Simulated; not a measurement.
# CH₈AlBSiZn: a spread of methods and bases, part 2 of 2

Gaussian basis; the settings change from run to run.

**6. CAM-B3LYP/cc-pVTZ**

Options: unrestricted orbitals, D3(BJ) with three-body dispersion, the search for lower states set to light.

The input, in.yaml:

```yaml
crystal:
  periodic: [false, false, false]
  atoms:
    - {symbol: B, position_ang: [-0.906134, -2.509612, 1.779936]}
    - {symbol: C, position_ang: [0.109702, -1.563795, 2.332835]}
    - {symbol: Zn, position_ang: [0.422583, -0.675967, 0.532394]}
    - {symbol: Al, position_ang: [0.952229, 0.589943, -1.559421]}
    - {symbol: Si, position_ang: [-0.050731, 2.765099, -2.136874]}
    - {symbol: H, position_ang: [-2.065633, -2.195879, 1.705545]}
    - {symbol: H, position_ang: [-0.573337, -3.561158, 1.298800]}
    - {symbol: H, position_ang: [1.116510, -1.911316, 2.578236]}
    - {symbol: H, position_ang: [-0.199780, -0.708320, 2.938848]}
    - {symbol: H, position_ang: [1.993341, 0.015305, -2.624462]}
    - {symbol: H, position_ang: [-0.991447, 3.278030, -1.100101]}
    - {symbol: H, position_ang: [1.004858, 3.803589, -2.327867]}
    - {symbol: H, position_ang: [-0.812151, 2.674093, -3.417860]}
basis:
  gaussian: {orbitals: cc-pVTZ}
magnetization: {spin_polarized: true, initial_magnetization: 0}
hamiltonian: {xc: {name: CAM-B3LYP}, dispersion: d3bjatm}
scf: {lower_state_search: light}
```

Run with:

```sh
$ dft run in.yaml --threads 2 --pin off --events-out ev --progress --plain --max-ram 20480MiB --backend cuda --devices 0, --max-vram 18GiB
```

Output, shortened:

```text
Functional definition: CAM-B3LYP
  name "CAM-B3LYP"
  cite "Yanai, Tew & Handy, Chem. Phys. Lett. 393, 51 (2004) doi:10.1016/j.cplett.2004.06.011"
  cite "Iikura, Tsuneda, Yanai & Hirao, J. Chem. Phys. 115, 3540 (2001) doi:10.1063/1.1383587"
  cite "Becke, Phys. Rev. A 38, 3098 (1988) doi:10.1103/PhysRevA.38.3098"
  cite "Lee, Yang & Parr, Phys. Rev. B 37, 785 (1988) doi:10.1103/PhysRevB.37.785"
  cite "Vosko, Wilk & Nusair, Can. J. Phys. 58, 1200 (1980) doi:10.1139/p80-159"
[...]
  # Exact exchange under (alpha + beta erf(omega r))/r, Becke's under what is left of 1/r.
[...]
2009 factors; their error is unknown
455 factors; integrals over basis functions are off by at most 1.6e-5 eV
[...]
mean field -64741.67770010 eV, -2379.2127719935 hartree, gradient 2.0e-5 eV, S^2 0.000000; 0 other end points of the search recorded, 0 dependent functions left out
reference -64741.67788082 eV, -2379.2127786347 hartree; 38, 38 occupied and 270, 270 virtual orbitals, 2009 factors
Total energy: -64741.92101535 eV, -2379.2217136637 hartree
```

Run time: 3.6 s. Hardware: 1 × H100 (card shared with other runs) with 2 threads of AMD EPYC 7R13, shared host; peak host memory 0.94 GiB.

⟨S²⟩ 0.000.

**7. r2SCAN/cc-pVTZ-DK**

This run has a grid of angular degree 11, D3(BJ) dispersion.

Changes to in.yaml since step 6:

```diff
@@ -17,5 +17,4 @@
 basis:
-  gaussian: {orbitals: cc-pVTZ}
-magnetization: {spin_polarized: true, initial_magnetization: 0}
-hamiltonian: {xc: {name: CAM-B3LYP}, dispersion: d3bjatm}
-scf: {lower_state_search: light}
+  gaussian: {orbitals: cc-pVTZ-DK, final_grid: {core_spheres: 5, valence_spheres: 4, degree: 11}}
+hamiltonian: {xc: {name: r2SCAN}, dispersion: d3bj}
+output: {forces: true}
```

Launched as before.

Output, shortened:

```text
Warning: the engine holds no damping parameters fitted to this dispersion correction and functional, so the run takes those fitted to r2scan beside the three-body term, which d3bj leaves out (hamiltonian.dispersion, under Limitations)
Functional definition: r2SCAN
  name "r2SCAN"
  cite "Furness, Kaplan, Ning, Perdew & Sun, J. Phys. Chem. Lett. 11, 8208 (2020) doi:10.1021/acs.jpclett.0c02405"
  cite "Furness, Kaplan, Ning, Perdew & Sun, J. Phys. Chem. Lett. 11, 9248 (2020) doi:10.1021/acs.jpclett.0c03077"
  parent r2scan
[...]
1917 factors; their error is unknown
[...]
mean field -65214.01880596 eV, -2396.5709874695 hartree, gradient 4.5e-5 eV, S^2 0.000000; 0 other end points of the search recorded, 0 dependent functions left out
[...]
reference -65214.01882540 eV, -2396.5709881838 hartree; 38, 38 occupied and 270, 270 virtual orbitals, 1917 factors
Total energy: -65214.09620775 eV, -2396.5738319326 hartree
Relativity: scalar
[...]
Atom 2 at     0.422583    -0.675967     0.532394 Å, force    -0.152806     0.008412     0.077293 eV/Å
Atom 3 at     0.952229     0.589943    -1.559421 Å, force     0.042816    -0.133634     0.233874 eV/Å
Atom 4 at    -0.050731     2.765099    -2.136874 Å, force     0.012267    -0.015939     0.004206 eV/Å
Atom 5 at    -2.065633    -2.195879     1.705545 Å, force     0.073504    -0.021040     0.024590 eV/Å
Atom 6 at    -0.573337    -3.561158     1.298800 Å, force    -0.012994     0.060765     0.015731 eV/Å
Atom 7 at     1.116510    -1.911316     2.578236 Å, force     0.009202     0.023249     0.084425 eV/Å
Atom 8 at    -0.199780    -0.708320     2.938848 Å, force     0.055423    -0.025639    -0.029702 eV/Å
Atom 9 at     1.993341     0.015305    -2.624462 Å, force     0.025468    -0.021619    -0.022275 eV/Å
Atom 10 at    -0.991447     3.278030    -1.100101 Å, force    -0.041693     0.010599     0.035214 eV/Å
Atom 11 at     1.004858     3.803589    -2.327867 Å, force     0.002921     0.016035    -0.007603 eV/Å
Atom 12 at    -0.812151     2.674093    -3.417860 Å, force    -0.017063    -0.010270    -0.010408 eV/Å
Dipole moment:     0.282514     0.246520    -0.029657 e Å
```

It took 2.7 s on 1 × H100 (card shared with other runs) with 2 threads of AMD EPYC 7R13, shared host; peak host memory 0.85 GiB.

Largest force 0.424 eV/Å, dipole 1.81 D.

**8. BHLYP/cc-pVTZ-DK**

Set apart from the defaults: D4 dispersion.

Changes to in.yaml since step 7:

```diff
@@ -17,4 +17,4 @@
 basis:
-  gaussian: {orbitals: cc-pVTZ-DK, final_grid: {core_spheres: 5, valence_spheres: 4, degree: 11}}
-hamiltonian: {xc: {name: r2SCAN}, dispersion: d3bj}
+  gaussian: {orbitals: cc-pVTZ-DK}
+hamiltonian: {xc: {name: BHLYP}, dispersion: d4}
 output: {forces: true}
```

The command is unchanged.

Output, shortened:

```text
Functional definition: BHLYP
  name "BHLYP"
  cite "Becke, J. Chem. Phys. 98, 1372 (1993) doi:10.1063/1.464304"
  cite "Becke, Phys. Rev. A 38, 3098 (1988) doi:10.1103/PhysRevA.38.3098"
  cite "Lee, Yang & Parr, Phys. Rev. B 37, 785 (1988) doi:10.1103/PhysRevB.37.785"
[...]
2220 factors; their error is unknown
[...]
mean field -65214.78689608 eV, -2396.5992142607 hartree, gradient 1.1e-5 eV, S^2 0.000000; 0 other end points of the search recorded, 0 dependent functions left out
[...]
reference -65214.78714622 eV, -2396.5992234533 hartree; 38, 38 occupied and 270, 270 virtual orbitals, 2220 factors
Total energy: -65215.13306090 eV, -2396.6119355834 hartree
Relativity: scalar
Atom 0 at    -0.906134    -2.509612     1.779936 Å, force    -0.073505    -0.094370     0.042477 eV/Å
Atom 1 at     0.109702    -1.563795     2.332835 Å, force     0.088169     0.085506     0.038514 eV/Å
[...]
Atom 3 at     0.952229     0.589943    -1.559421 Å, force     0.086591    -0.090815    -0.052094 eV/Å
Atom 4 at    -0.050731     2.765099    -2.136874 Å, force    -0.067902     0.177086    -0.072338 eV/Å
Atom 5 at    -2.065633    -2.195879     1.705545 Å, force     0.268901    -0.079775     0.010100 eV/Å
Atom 6 at    -0.573337    -3.561158     1.298800 Å, force    -0.086619     0.245100     0.106949 eV/Å
Atom 7 at     1.116510    -1.911316     2.578236 Å, force    -0.334513     0.096456    -0.038526 eV/Å
Atom 8 at    -0.199780    -0.708320     2.938848 Å, force     0.097338    -0.298203    -0.156728 eV/Å
Atom 9 at     1.993341     0.015305    -2.624462 Å, force    -0.111740     0.059263     0.117146 eV/Å
Atom 10 at    -0.991447     3.278030    -1.100101 Å, force     0.124994    -0.069713    -0.135544 eV/Å
Atom 11 at     1.004858     3.803589    -2.327867 Å, force    -0.147673    -0.132188     0.027784 eV/Å
Atom 12 at    -0.812151     2.674093    -3.417860 Å, force     0.096923     0.019766     0.174003 eV/Å
Dipole moment:     0.269323     0.190408     0.000222 e Å
```

Run time: 3.3 s. Hardware: 1 × H100 (card shared with other runs) with 2 threads of AMD EPYC 7R13, shared host; peak host memory 0.97 GiB.

Largest force 0.351 eV/Å, dipole 1.58 D.

**9. B2GP-PLYP/def2-SVPD**

Options: multiplicity 3.

Changes to in.yaml since step 8:

```diff
@@ -17,4 +17,5 @@
 basis:
-  gaussian: {orbitals: cc-pVTZ-DK}
-hamiltonian: {xc: {name: BHLYP}, dispersion: d4}
+  gaussian: {orbitals: def2-SVPD}
+magnetization: {spin_polarized: true, initial_magnetization: 2}
+hamiltonian: {xc: {name: B2GP-PLYP}}
 output: {forces: true}
```

Run with:

```sh
$ dft run in.yaml --threads 2 --pin off --events-out ev --progress --plain --max-ram 20480MiB --backend cpu
```

Output, shortened:

```text
Functional definition: B2GP-PLYP
  name "B2GP-PLYP"
  cite "Karton, Tarnopolsky, Lamère, Schatz & Martin, J. Phys. Chem. A 112, 12868 (2008) doi:10.1021/jp801805p"
  cite "Becke, Phys. Rev. A 38, 3098 (1988) doi:10.1103/PhysRevA.38.3098"
  cite "Lee, Yang & Parr, Phys. Rev. B 37, 785 (1988) doi:10.1103/PhysRevB.37.785"
[...]
1790 factors; integrals over basis functions are off by at most 1.0e-3 eV
[...]
mean field -64689.76380352 eV, -2377.3049714825 hartree, gradient 5.6e-6 eV, S^2 2.013091; 4 other end points of the search recorded, 0 dependent functions left out
17 core orbitals not correlated, not the lowest: weight in the atoms' cores, before any rotation towards them, 1.000 or more for the frozen orbitals, at most 0.000 for the correlated occupied ones
reference -64689.76398905 eV, -2377.3049783006 hartree; 22, 20 occupied and 147, 149 virtual orbitals, 1790 factors
[...]
Atom 3 at     0.952229     0.589943    -1.559421 Å, force     0.310611     0.172524    -0.706146 eV/Å
Atom 4 at    -0.050731     2.765099    -2.136874 Å, force    -0.409349     0.275185     0.367435 eV/Å
Atom 5 at    -2.065633    -2.195879     1.705545 Å, force    -0.017009     0.024002     0.078003 eV/Å
Atom 6 at    -0.573337    -3.561158     1.298800 Å, force     0.051998    -0.036438     0.049249 eV/Å
Atom 7 at     1.116510    -1.911316     2.578236 Å, force     0.107977    -0.033164     0.071354 eV/Å
Atom 8 at    -0.199780    -0.708320     2.938848 Å, force    -0.018625     0.101113     0.088666 eV/Å
Atom 9 at     1.993341     0.015305    -2.624462 Å, force    -0.034651    -0.271165     0.347474 eV/Å
Atom 10 at    -0.991447     3.278030    -1.100101 Å, force     0.042565    -0.033305    -0.037524 eV/Å
Atom 11 at     1.004858     3.803589    -2.327867 Å, force     0.049424    -0.160253     0.025748 eV/Å
Atom 12 at    -0.812151     2.674093    -3.417860 Å, force     0.088778    -0.126640     0.049065 eV/Å
Dipole moment:     0.105374     0.047554     0.345272 e Å
```

Wall time 60 s (2 threads of AMD EPYC 7R13, shared host); peak memory 1.3 GiB.

Largest force 0.989 eV/Å, dipole 1.75 D, ⟨S²⟩ 2.013.

**10. The runs in one table**

```
               level  charge  multiplicity               geometry  functions  energy (eV)   time
 LC-wPBE/aug-pcseg-2       0             1  relaxed, point charge        457   -64727.509  4.2 s
       BLYP/def2-SVP       0             1                relaxed        135   -64725.328  2.3 s
wB97X-V/ANO-RCC-VTZP       0             3                 shaken        299   -65207.623   41 s
        B2PLYP/6-31G       0             1                relaxed         89   -64705.550    6 s
   CAM-B3LYP/cc-pVTZ       0             1                relaxed        308   -64741.921  3.6 s
   r2SCAN/cc-pVTZ-DK       0             1                relaxed        308   -65214.096  2.7 s
    BHLYP/cc-pVTZ-DK       0             1                relaxed        308   -65215.133  3.3 s
 B2GP-PLYP/def2-SVPD       0             3                relaxed        186   -64698.692   60 s
```

**11. Results**

This closing draws on all 2 parts.

| quantity | value |
| --- | --- |
| runs | 8 |
| quickest | BLYP/def2-SVP, 2.3 s |
| slowest | B2GP-PLYP/def2-SVPD, 60 s |
| spread of total energies, same state and geometry | 509.6 eV |
| dipole, same state and geometry | 1.58 to 1.88 D |

In words: Run time spans a factor of 26, from BLYP/def2-SVP to B2GP-PLYP/def2-SVPD. The jobs differ in tasks and options as well as level. The totals spread over 510 eV; they can't be compared across methods or bases. Some of these runs are scalar-relativistic and others not, which shifts the totals of all-electron atoms past neon by eV; core potentials, where a basis has them, take the core out of the total altogether. At the PBE0-D4/def2-TZVP geometry and in the same state, runs without warnings or point charges leave forces up to 0.54 eV/Å (BLYP/def2-SVP). At that geometry and state the dipole changes by 19 % between the lowest and highest value.
